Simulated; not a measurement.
# FeNi (P4/mmm): the volume at zero pressure, part 4 of 4

Aim: the volume at which the pressure of FeNi (P4/mmm) vanishes.

DFT r²SCAN, scalar-relativistic, plane waves, PAW.

### 5 Volume adjusted, run 4

input.yaml reads:

```yaml
crystal:
  lattice:
    - [2.5130472561, 0.0, 0.0]
    - [0.0, 2.5130472561, 0.0]
    - [0.0, 0.0, 3.53213958]
  atoms:
    - { symbol: Fe, position: [0.0, 0.0, 0.0], spin: 3.24 }
    - { symbol: Ni, position: [0.5, 0.5, 0.5], spin: 0.84 }
basis:
  ecutwfc: 500
  ecutrho_ratio: 4
kpoints:
  mp_grid: { grid: [18, 18, 12] }
hamiltonian:
  xc: r2scan
scf:
  occupations: { method: gaussian, width: 0.05 }
output:
  forces: true
  stress: true
  eigenvalues: true
  populations: true
magnetization:
  spin_polarized: true
relax:
  f_tol: 0.01
  max_steps: 40
  cell: { stress_tol: 0.1, fix: [volume] }
```

Run with:

```console
dft run input.yaml --threads 1 --pin off --max-ram 2560MiB --backend cpu --events-out ev --progress --plain --runs-dir out
```

Log:

```text
Warning: RAYON_NUM_THREADS=1 ignored (pool sized by the plan → 1); use --threads N
Engine: dft, x86_64-unknown-linux-gnu
Pseudopotentials: kind: paw
Pseudopotential: Fe, paw, valence charge 16, recommended cutoff 500 eV (meta_gga), Fe.paw
Pseudopotential: Ni, paw, valence charge 18, recommended cutoff 500 eV (meta_gga), Ni.paw
Functional definition: r2SCAN
  parameter k0 = 0.174
  parameter k1 = 0.065
  parameter a1 = 4.9479
  exchange = r2scan_x(k0 = k0, k1 = k1, a1 = a1)
  correlation = r2scan_c
Crystal: 2 atoms, lattice volume = 22.307 Å³
Basis set: ecut = 500 eV, 569 PW (Γ), exchange–correlation on 80×80×108 points (64 copies of the dense FFT grid, shifted against one another)
Bands: 24, of which v1, the nominal top of the filled ones, is band 17 counted from 1 (16 counted from 0)
Symmetry: 16 space group operations
Space group: P4/mmm (ITA 123), of the structure as read, at distance tolerance 2.8e-5 Å
Magnetic group: BNS 123.339 (UNI 999), of the structure as read, at distance tolerance 2.8e-5 Å
k-points: 385 of 3888
Non-local potential: Fe, projectors of the file, l = 0: 3, l = 1: 2, l = 2: 3, l = 3: 1
Non-local potential: Ni, projectors of the file, l = 0: 3, l = 1: 2, l = 2: 3, l = 3: 1
PAW form: soft (Blöchl's): semilocal exchange-correlation on the pseudo side does not see the compensation charge
PAW frozen core: Fe, regenerated for the run's functional (the file was generated under x = pbe(κ = 0.804, μ = 0.2195149727645171), c = pbe(β = 0.06672455060314922))
PAW frozen core: Ni, regenerated for the run's functional (the file was generated under x = pbe(κ = 0.804, μ = 0.2195149727645171), c = pbe(β = 0.06672455060314922))
PAW one-centre angular grid: Fe, 590 points (default); XC on 160 Gauss nodes
PAW one-centre angular grid: Ni, 590 points (default); XC on 160 Gauss nodes
Initial density: superposition of atomic densities (chi_scale 0.1, normalization cell)
Starting moments: Σ|m| = 4.08 μB on 2 of 2 sites
Initial wavefunctions: pseudopotential atomic-orbital guess
Functional: x = r2scan, c = r2scan; τ floored in thin density (d = 2e-4 eV/Å³)
SCF iter   1: F=—  HF=-10330.106242 eV  |F-HF|=—  |Δ(HF+E_count)|=         —  Δρ=7.57e-2 (↑2.61e-2 ↓7.57e-2)  dr2=1.40e0  dr2_τ=1.17e-2  dr2_m=1.84e-1  M=3.786 μB ∫|m|=4.002 μB  β_m=1.00  ethr=3.10e-3  ⟨swp⟩=5.1  Hψ=71035  notcnv=0
Mixer restart at iter 1: flushing history
preconditioner: auto → none  [metal: Δε(μ)=0.001 eV  Ē_g=11.056 eV  σ=0.050 eV  W_gap=0.02  n_scr=6 (ndim 8)  ℏωp=33.4 eV  f_vac=0.000  D(μ)=1.61/eV (n_scr^D=20)  sad-step TF]
SCF iter   2: F=—  HF=-10330.064289 eV  |F-HF|=—  |Δ(HF+E_count)|=   4.20e-2  Δρ=2.82e-2 (↑1.70e-2 ↓2.82e-2)  dr2=3.12e-1  dr2_τ=5.81e-3  dr2_m=2.13e-2  M=3.691 μB ∫|m|=4.107 μB  β_m=1.00  ethr=3.10e-3  ⟨swp⟩=3.0  Hψ=36456  notcnv=0  defer=1585  κ⁻¹=1.0e0(r=1)
SCF iter   3: F=—  HF=-10330.631511 eV  |F-HF|=—  |Δ(HF+E_count)|=   5.67e-1  Δρ=1.31e-2 (↑1.18e-2 ↓1.31e-2)  dr2=6.01e-2  dr2_τ=5.48e-4  dr2_m=3.02e-3  M=3.642 μB ∫|m|=4.144 μB  β_m=1.00  ethr=9.18e-4  ⟨swp⟩=3.3  Hψ=33096  notcnv=0  defer=1588  κ⁻¹=5.1e-1(r=2)
SCF iter   4: F=—  HF=-10330.837426 eV  |F-HF|=—  |Δ(HF+E_count)|=         —  Δρ=1.12e-2 (↑9.75e-3 ↓1.12e-2)  dr2=4.10e-2  dr2_τ=3.64e-4  dr2_m=4.08e-4  M=3.616 μB ∫|m|=4.129 μB  β_m=1.00  ethr=1.77e-4  ⟨swp⟩=3.6  Hψ=37439  notcnv=0  defer=1623
Mixer restart at iter 4: flushing history
SCF iter   5: F=—  HF=-10331.079137 eV  |F-HF|=—  |Δ(HF+E_count)|=   2.42e-1  Δρ=7.05e-3 (↑5.32e-3 ↓7.05e-3)  dr2=1.10e-2  dr2_τ=3.13e-4  dr2_m=6.30e-4  M=3.591 μB ∫|m|=4.118 μB  β_m=1.00  ethr=1.21e-4  ⟨swp⟩=2.8  Hψ=34138  notcnv=0  defer=1627  κ⁻¹=1.0e0(r=1)
SCF iter   6: F=—  HF=-10331.214916 eV  |F-HF|=—  |Δ(HF+E_count)|=   1.36e-1  Δρ=8.34e-3 (↑5.13e-3 ↓8.34e-3)  dr2=2.06e-2  dr2_τ=1.36e-4  dr2_m=6.99e-4  M=3.572 μB ∫|m|=4.104 μB  β_m=1.00  ethr=3.23e-5  ⟨swp⟩=2.5  Hψ=35460  notcnv=0  defer=1630  κ⁻¹=5.5e-2(r=2)
SCF iter   7: F=—  HF=-10331.364947 eV  |F-HF|=—  |Δ(HF+E_count)|=   1.50e-1  Δρ=4.57e-3 (↑2.71e-3 ↓4.57e-3)  dr2=7.36e-3  dr2_τ=3.78e-5  dr2_m=2.50e-4  M=3.541 μB ∫|m|=4.084 μB  β_m=1.00  ethr=3.23e-5  ⟨swp⟩=2.6  Hψ=37830  notcnv=0  defer=1635  κ⁻¹=8.1e-3(r=3)
SCF iter   8: F=—  HF=-10331.393516 eV  |F-HF|=—  |Δ(HF+E_count)|=   2.86e-2  Δρ=1.20e-3 (↑9.89e-4 ↓1.20e-3)  dr2=7.10e-4  dr2_τ=6.17e-6  dr2_m=1.05e-5  M=3.524 μB ∫|m|=4.068 μB  β_m=1.00  ethr=2.16e-5  ⟨swp⟩=2.2  Hψ=35564  notcnv=0  defer=1645  κ⁻¹=2.2e-3(r=4)
SCF iter   9: F=—  HF=-10331.394398 eV  |F-HF|=—  |Δ(HF+E_count)|=   8.82e-4  Δρ=3.26e-4 (↑3.26e-4 ↓2.19e-4)  dr2=2.41e-5  dr2_τ=3.25e-7  dr2_m=8.33e-6  M=3.522 μB ∫|m|=4.062 μB  β_m=1.00  ethr=2.09e-6  ⟨swp⟩=2.0  Hψ=35423  notcnv=0  defer=1645  κ⁻¹=5.4e-4(r=5)
SCF iter  10: F=—  HF=-10331.394373 eV  |F-HF|=—  |Δ(HF+E_count)|=   2.50e-5  Δρ=2.62e-4 (↑1.21e-4 ↓2.62e-4)  dr2=1.81e-5  dr2_τ=8.44e-8  dr2_m=2.83e-6  M=3.522 μB ∫|m|=4.062 μB  β_m=1.00  ethr=7.10e-8  ⟨swp⟩=2.2  Hψ=30705  notcnv=0  defer=1645  κ⁻¹=7.9e-5(r=6)
SCF iter  11: F=—  HF=-10331.394506 eV  |F-HF|=—  |Δ(HF+E_count)|=   1.33e-4  Δρ=1.18e-4 (↑6.86e-5 ↓1.18e-4)  dr2=3.86e-6  dr2_τ=2.30e-8  dr2_m=6.43e-7  M=3.521 μB ∫|m|=4.061 μB  β_m=1.00  ethr=5.32e-8  ⟨swp⟩=2.0  Hψ=31316  notcnv=0  defer=1645  κ⁻¹=7.4e-6(r=7)
SCF iter  12: F=—  HF=-10331.394545 eV  |F-HF|=—  |Δ(HF+E_count)|=   3.96e-5  Δρ=9.79e-5 (↑3.01e-5 ↓9.79e-5)  dr2=1.86e-6  dr2_τ=4.71e-9  dr2_m=4.81e-7  M=3.521 μB ∫|m|=4.060 μB  β_m=1.00  ethr=1.14e-8  ⟨swp⟩=2.0  Hψ=30478  notcnv=0  defer=1645  κ⁻¹=3.5e-6(r=8)
SCF iter  13: F=—  HF=-10331.394562 eV  |F-HF|=—  |Δ(HF+E_count)|=   1.67e-5  Δρ=1.78e-5 (↑1.42e-5 ↓1.78e-5)  dr2=4.20e-8  dr2_τ=8.39e-10  dr2_m=1.14e-8  M=3.520 μB ∫|m|=4.059 μB  β_m=1.00  ethr=5.47e-9  ⟨swp⟩=2.0  Hψ=31603  notcnv=0  defer=1645  κ⁻¹=3.3e-6(r=8)
SCF iter  14: F=—  HF=-10331.394563 eV  |F-HF|=—  |Δ(HF+E_count)|=   9.42e-7  Δρ=1.28e-5 (↑7.74e-6 ↓1.28e-5)  dr2=3.02e-8  dr2_τ=1.96e-10  dr2_m=5.63e-9  M=3.520 μB ∫|m|=4.059 μB  β_m=1.00  ethr=1.23e-10  ⟨swp⟩=2.2  Hψ=31826  notcnv=0  defer=1645  κ⁻¹=6.5e-7(r=8)
SCF iter  15: F=—  HF=-10331.394563 eV  |F-HF|=—  |Δ(HF+E_count)|=   1.86e-7  Δρ=9.88e-6 (↑3.50e-6 ↓9.88e-6)  dr2=1.93e-8  dr2_τ=4.93e-11  dr2_m=3.92e-9  M=3.520 μB ∫|m|=4.059 μB  β_m=1.00  ethr=8.89e-11  ⟨swp⟩=2.0  Hψ=30494  notcnv=0  defer=1645  κ⁻¹=3.3e-7(r=8)
SCF iter  16: F=-10331.394563 eV  HF=-10331.394563 eV  |F-HF|=3.94e-9  |Δ(HF+E_count)|=   1.06e-7  Δρ=4.57e-6 (↑1.75e-6 ↓4.57e-6)  dr2=8.35e-9  dr2_τ=2.38e-11  dr2_m=4.77e-10  M=3.520 μB ∫|m|=4.059 μB  ethr=5.68e-11  ⟨swp⟩=7.6  Hψ=85291  notcnv=0
SCF 1 converged in 16 iterations: F = -10331.394563 eV  dr2 = 8.35e-9
relax step   1: F+E_penalty+E_count = -10331.39456317 eV  Δ(F+E_penalty+E_count) = +0.000e0 eV  max|allowed force component| = 3.129e-28 eV/Å  Δτ_max = 0.0000 Å  P = +0.001 GPa  Ω = 22.307 Å³  fix = [volume]  reactions: volume +0.001 GPa  (16 SCF iters, dr2 threshold 1.00e-7 eV, accepted)
Initial density: handed on by an earlier stage of this run
Starting moments: Σ|m| = 4.08 μB on 2 of 2 sites; this step starts from the density that it was given
Initial wavefunctions: pseudopotential atomic-orbital guess (no wavefunctions were taken with the density)
iter 1 solved again at ethr=3.48e-9 eV; its pass at ethr=3.10e-3 eV (dr2=1.18e-6 eV) is discarded
SCF iter   1: F=—  HF=-10331.394563 eV  |F-HF|=—  |Δ(HF+E_count)|=         —  Δρ=1.90e-5 (↑1.34e-5 ↓1.90e-5)  dr2=1.23e-7  dr2_τ=1.76e-10  dr2_m=3.30e-9  M=3.520 μB ∫|m|=4.059 μB  β_m=1.00  ethr=3.48e-9  ⟨swp⟩=4.4  Hψ=145030  notcnv=0
preconditioner: auto → none  [metal: Δε(μ)=0.002 eV  Ē_g=11.491 eV  σ=0.050 eV  W_gap=0.02  n_scr=2 (ndim 8)  ℏωp=33.4 eV  f_vac=0.000  D(μ)=0.85/eV (n_scr^D=6)]
SCF iter   2: F=—  HF=-10331.394563 eV  |F-HF|=—  |Δ(HF+E_count)|=   1.68e-7  Δρ=2.17e-5 (↑1.49e-5 ↓2.17e-5)  dr2=1.65e-7  dr2_τ=7.98e-10  dr2_m=3.74e-9  M=3.520 μB ∫|m|=4.059 μB  β_m=1.00  ethr=3.63e-10  ⟨swp⟩=2.2  Hψ=29989  notcnv=0  κ⁻¹=1.0e0(r=1)
SCF iter   3: F=—  HF=-10331.394563 eV  |F-HF|=—  |Δ(HF+E_count)|=   4.05e-8  Δρ=9.54e-6 (↑6.63e-6 ↓9.54e-6)  dr2=3.16e-8  dr2_τ=5.38e-11  dr2_m=6.76e-10  M=3.520 μB ∫|m|=4.059 μB  β_m=1.00  ethr=3.63e-10  ⟨swp⟩=2.2  Hψ=22834  notcnv=0  κ⁻¹=2.3e-3(r=2)
SCF iter   4: F=—  HF=-10331.394563 eV  |F-HF|=—  |Δ(HF+E_count)|=   6.77e-9  Δρ=5.19e-6 (↑3.71e-6 ↓5.19e-6)  dr2=9.50e-9  dr2_τ=1.35e-11  dr2_m=1.59e-10  M=3.520 μB ∫|m|=4.059 μB  β_m=1.00  ethr=9.29e-11  ⟨swp⟩=1.0  Hψ=18509  notcnv=0  κ⁻¹=2.3e-5(r=3)
SCF iter   5: F=—  HF=-10331.394563 eV  |F-HF|=—  |Δ(HF+E_count)|=   2.40e-9  Δρ=8.86e-7 (↑7.53e-7 ↓8.86e-7)  dr2=3.00e-10  dr2_τ=9.03e-13  dr2_m=2.50e-12  M=3.520 μB ∫|m|=4.059 μB  β_m=1.00  ethr=2.79e-11  ⟨swp⟩=2.1  Hψ=24222  notcnv=0  κ⁻¹=1.2e-5(r=4)
SCF iter   6: F=—  HF=-10331.394563 eV  |F-HF|=—  |Δ(HF+E_count)|=  3.60e-10  Δρ=5.77e-7 (↑4.46e-7 ↓5.77e-7)  dr2=1.16e-10  dr2_τ=2.67e-13  dr2_m=1.54e-12  M=3.520 μB ∫|m|=4.059 μB  β_m=1.00  ethr=1.00e-12  ⟨swp⟩=2.3  Hψ=29716  notcnv=0  κ⁻¹=9.4e-6(r=5)
SCF iter   7: F=—  HF=-10331.394563 eV  |F-HF|=—  |Δ(HF+E_count)|=  2.07e-10  Δρ=3.23e-7 (↑1.37e-7 ↓3.23e-7)  dr2=2.73e-11  dr2_τ=7.30e-14  dr2_m=2.68e-12  M=3.520 μB ∫|m|=4.059 μB  β_m=1.00  ethr=1.00e-12  ⟨swp⟩=2.4  Hψ=27971  notcnv=0  κ⁻¹=1.7e-6(r=6)
SCF iter   8: F=—  HF=-10331.394563 eV  |F-HF|=—  |Δ(HF+E_count)|=  1.02e-10  Δρ=1.48e-7 (↑1.35e-7 ↓1.48e-7)  dr2=8.69e-12  dr2_τ=5.14e-14  dr2_m=1.24e-13  M=3.520 μB ∫|m|=4.059 μB  β_m=1.00  ethr=1.00e-12  ⟨swp⟩=1.6  Hψ=20110  notcnv=0  κ⁻¹=2.8e-7(r=7)
SCF iter   9: F=—  HF=-10331.394563 eV  |F-HF|=—  |Δ(HF+E_count)|=  2.18e-11  Δρ=1.52e-7 (↑1.27e-7 ↓1.52e-7)  dr2=8.39e-12  dr2_τ=3.08e-14  dr2_m=5.54e-14  M=3.520 μB ∫|m|=4.059 μB  β_m=1.00  ethr=1.00e-12  ⟨swp⟩=1.0  Hψ=18480  notcnv=0  κ⁻¹=7.0e-8(r=8)
SCF iter  10: F=—  HF=-10331.394563 eV  |F-HF|=—  |Δ(HF+E_count)|=  1.46e-11  Δρ=5.92e-8 (↑3.22e-8 ↓5.92e-8)  dr2=1.27e-12  dr2_τ=4.57e-15  dr2_m=8.80e-14  M=3.520 μB ∫|m|=4.059 μB  β_m=1.00  ethr=1.00e-12  ⟨swp⟩=1.0  Hψ=18480  notcnv=0  κ⁻¹=4.3e-7(r=8)
SCF iter  11: F=-10331.394563 eV  HF=-10331.394563 eV  |F-HF|=2.73e-11  |Δ(HF+E_count)|=  7.28e-12  Δρ=2.87e-7 (↑8.12e-8 ↓2.87e-7)  dr2=2.85e-11  dr2_τ=7.37e-14  dr2_m=2.20e-12  M=3.520 μB ∫|m|=4.059 μB  ethr=1.00e-12  ⟨swp⟩=2.8  Hψ=56362  notcnv=0
SCF 2 converged in 11 iterations: F = -10331.394563 eV  dr2 = 2.85e-11
relax step   2: F+E_penalty+E_count = -10331.39456318 eV  Δ(F+E_penalty+E_count) = -7.087e-9 eV  max|allowed force component| = 3.003e-28 eV/Å  Δτ_max = 0.0000 Å  P = +0.000 GPa  Ω = 22.307 Å³  fix = [volume]  reactions: volume +0.000 GPa  stress off target by 7.60e-3 GPa on what of the cell is left free  SCF on the basis re-selected at this cell (its energy is not comparable with the rows above)  (11 SCF iters)
basis re-selected at this cell: Δ(F+E_penalty+E_count) = -7.087e-9 eV, ΔP = -0.000 GPa vs the last step (what re-selecting the basis moved, of the pressure what is left beyond the Pulay correction that the steps carried, after the strain that the cell walked since its last selection, with what the two solves' SCF thresholds leave and, on support functions, any second-order correction that the steps lacked; it is no measure of the basis error at this ecutwfc). This SCF's stress stands 7.60e-3 GPa from its target on what of the cell is left free (relax.cell.stress_tol is 1.00e-1 GPa) and its largest allowed force component is 3.00e-28 eV/Å (relax.f_tol is 1.00e-2 eV/Å): within both
SCF converged after 11 iterations
Stability not checked: this state was not tested for a lower state beside it, because the mixer in use, unlike msr1, does not test its closes by its own steps (another_mixer; see scf.mixing.algorithm and scf.lower_state_search)
Magnetization: 3.5200 μB (18.7600 up, 15.2400 down)
Absolute magnetization: 4.0590 μB (∫|ρ↑−ρ↓|, with the PAW one-centre terms)
Spin contamination: 0.1582 ħ² per cell (⟨S²⟩ above its minimum at these occupations)
Per-site moments (μB) at R_I (Å): [(2.948758714648123, 1.033450876567787), (0.7626058260273904, 1.033450876567787)]
Free energy (F): -10331.394563 eV
Harris-Foulkes:  -10331.394563 eV  (|F-HF|=2.73e-11)
Internal energy: -10331.393499 eV  (E = F + TS)
E sigma→0 (E₀):  -10331.394031 eV
Entropy (-TS):   -0.001064 eV (-0.532 meV/atom)
Fermi energy:    18.473619 eV
--- Per-component energies (eV) ---
  E_band       = -546.282963
  E_kinetic    = 630.313885
  E_local      = -5546.495880  (includes V_loc(G=0)·N_el)
  E_nonlocal   = 862.659793
  E_hartree    = 2326.190104
  E_xc         = -191.948435
  E_vxc        = -285.175698  (∫ρ·V_xc dr)
  E_paw        = -3022.690232  (= ΣΔE_a)
  E_vpaw       = -880.874606  (= ΣTr[D̂ρ^β])
  E_aug_tail   = 0.000471  (compensation charges beyond the density's cutoff)
  E_vtau       = 20.909035  (kinetic-family band-sum trace: ∫τ·v_τ [+ j·A + Jᵃ·Aᵃ] dr)
  E_ewald      = -5388.833662
  E_core_change = -0.589544  (= ΣΔE_core)
  E_smearing   = -0.001064  (= −TS)
  E_closure    = 0.000000  (closes the sum)
  Σ components = -10331.394563   (vs F -10331.394563, Δ=0.00e0)
--- Forces (eV/Å), atoms counted from 1 ---
  atom   1  Fe     0.00000000     0.00000000     0.00000000
  atom   2  Ni    -0.00000000    -0.00000000     0.00000000
  max |Σ_I F_I| component: 4.28e-28 eV/Å
--- Stress (GPa, compression-positive) ---
        0.004211      -0.000000      -0.000000
       -0.000000       0.004211      -0.000000
       -0.000000      -0.000000      -0.007194
  P = ⅓ Tr σ = 0.0004 GPa (0.004 kbar)
--- Band table (eV; the first three rows and the last of 770) ---
  k-point 0 ↑: bands = ["-89.2815", "-74.2718", "-48.1777", "-48.1253", "-48.1253", "-39.1043", "-38.7555", "-38.7555", "9.0758", "12.6185", "13.2898", "15.1912", "15.1912", "15.2885", "16.1861", "16.2472", "17.2797", "17.4431", "17.4431", "20.9239", "27.8830", "33.3119", "33.3119", "38.2036"]
  k-point 1 ↑: bands = ["-89.2815", "-74.2718", "-48.1777", "-48.1253", "-48.1253", "-39.1048", "-38.7555", "-38.7555", "9.1706", "12.6395", "13.3183", "15.2176", "15.2176", "15.2541", "16.1954", "16.2155", "17.2694", "17.3943", "17.3943", "20.4097", "28.5354", "33.4584", "33.4584", "38.2241"]
  k-point 2 ↑: bands = ["-89.2815", "-74.2718", "-48.1776", "-48.1253", "-48.1253", "-39.1062", "-38.7556", "-38.7556", "9.4515", "12.6920", "13.4020", "15.1544", "15.2955", "15.2955", "16.1238", "16.2218", "17.2405", "17.2558", "17.2558", "19.2561", "30.1074", "33.8903", "33.8903", "38.2860"]
  k-point 384 ↓: bands = ["-87.8577", "-69.7350", "-46.8396", "-46.8396", "-46.8009", "-34.6065", "-34.6065", "-34.4872", "14.7510", "15.7066", "15.7066", "15.9681", "16.8127", "16.8127", "17.8483", "19.2382", "20.3217", "21.1816", "26.8274", "26.8274", "27.0905", "27.0905", "28.7532", "29.3108"]
--- Relaxed structure (1 steps of the walk, 1 accepted, 1 SCFs on fresh bases) ---
  F+E_penalty+E_count = -10331.39456318 eV   max|allowed force component| = 3.003e-28 eV/Å   (the final SCF, on the basis selected at the relaxed cell)
  cell:  # Å, volume = 22.3069 Å³
    - [2.5130472561, 0.0, 0.0]
    - [0.0, 2.5130472561, 0.0]
    - [0.0, 0.0, 3.53213958]
  atoms:
    - { symbol: Fe, position: [0.0, 0.0, 0.0] }
    - { symbol: Ni, position: [0.5, 0.5, 0.5000000000000001] }
--- Löwdin populations: 2 sites ---
  site symbol       q [e]    m [muB]
     0     Fe     15.7058     2.9659
     1     Ni     17.8041     0.7468
  spilling = 0.014415 (of n_electrons = 34.000000)
```

Wall time 2.3 min (1 thread of AMD EPYC 7B13 (Zen 3), shared host); peak memory 0.8 GiB.

How the relaxation went:

| step | energy from step 1 (meV/atom) | largest force component (eV/Å) | pressure (GPa) | volume (Å³/atom) |
| --- | --- | --- | --- | --- |
| 1 | 0.0 | 0.000 | 0.00 | 11.153 |
| 2 | 0.0 | 0.000 | 0.00 | 11.153 |

Step 1 is the start. Step 2 repeats the geometry before it on a plane-wave basis chosen anew for the final cell, which leaves the energy as it was. The run keeps the 16 symmetry operations that it found, so it can't reach a distortion that breaks them.

Result: volume 11.153 Å³/atom, pressure 0.00 GPa, no gap, moments in the atoms' spheres Fe 2.95; Ni 0.76 μB.

### 6 The runs together

| run | functional | volume (Å³/atom) | pressure (GPa) | energy from the first of its functional (meV/atom) | k mesh |
| --- | --- | --- | --- | --- | --- |
| 1 | PBE | 11.333 | 0.03 | 0.0 | 8×8×6 |
| 2 | r2SCAN | 11.333 | -3.08 | 0.0 | 18×18×12 |
| 3 | r2SCAN | 11.101 | 0.95 | -1.6 | 18×18×12 |
| 4 | r2SCAN | 11.153 | 0.00 | -1.8 | 18×18×12 |

The functional changes along the chain: a cheaper one finds the volume first.

### 7 Results

The summary covers parts 1 to 4. Changes of volume or cell count from the first structure of part 1.

| quantity | value |
| --- | --- |
| volume | 11.153 Å³/atom |
| pressure | 0.00 GPa |
| conventional cell | a = 2.513 Å, b = 2.513 Å, c = 3.532 Å, α = 90.00°, β = 90.00°, γ = 90.00° |
| gap on the mesh | none (metal) |
| moments in the spheres | Fe 2.95; Ni 0.76 μB |

The volume went from 11.49 to 11.15 Å³/atom (-2.9 %), where 0.00 GPa is left. Only the order of the starting moments is followed; others weren't tried in this session.
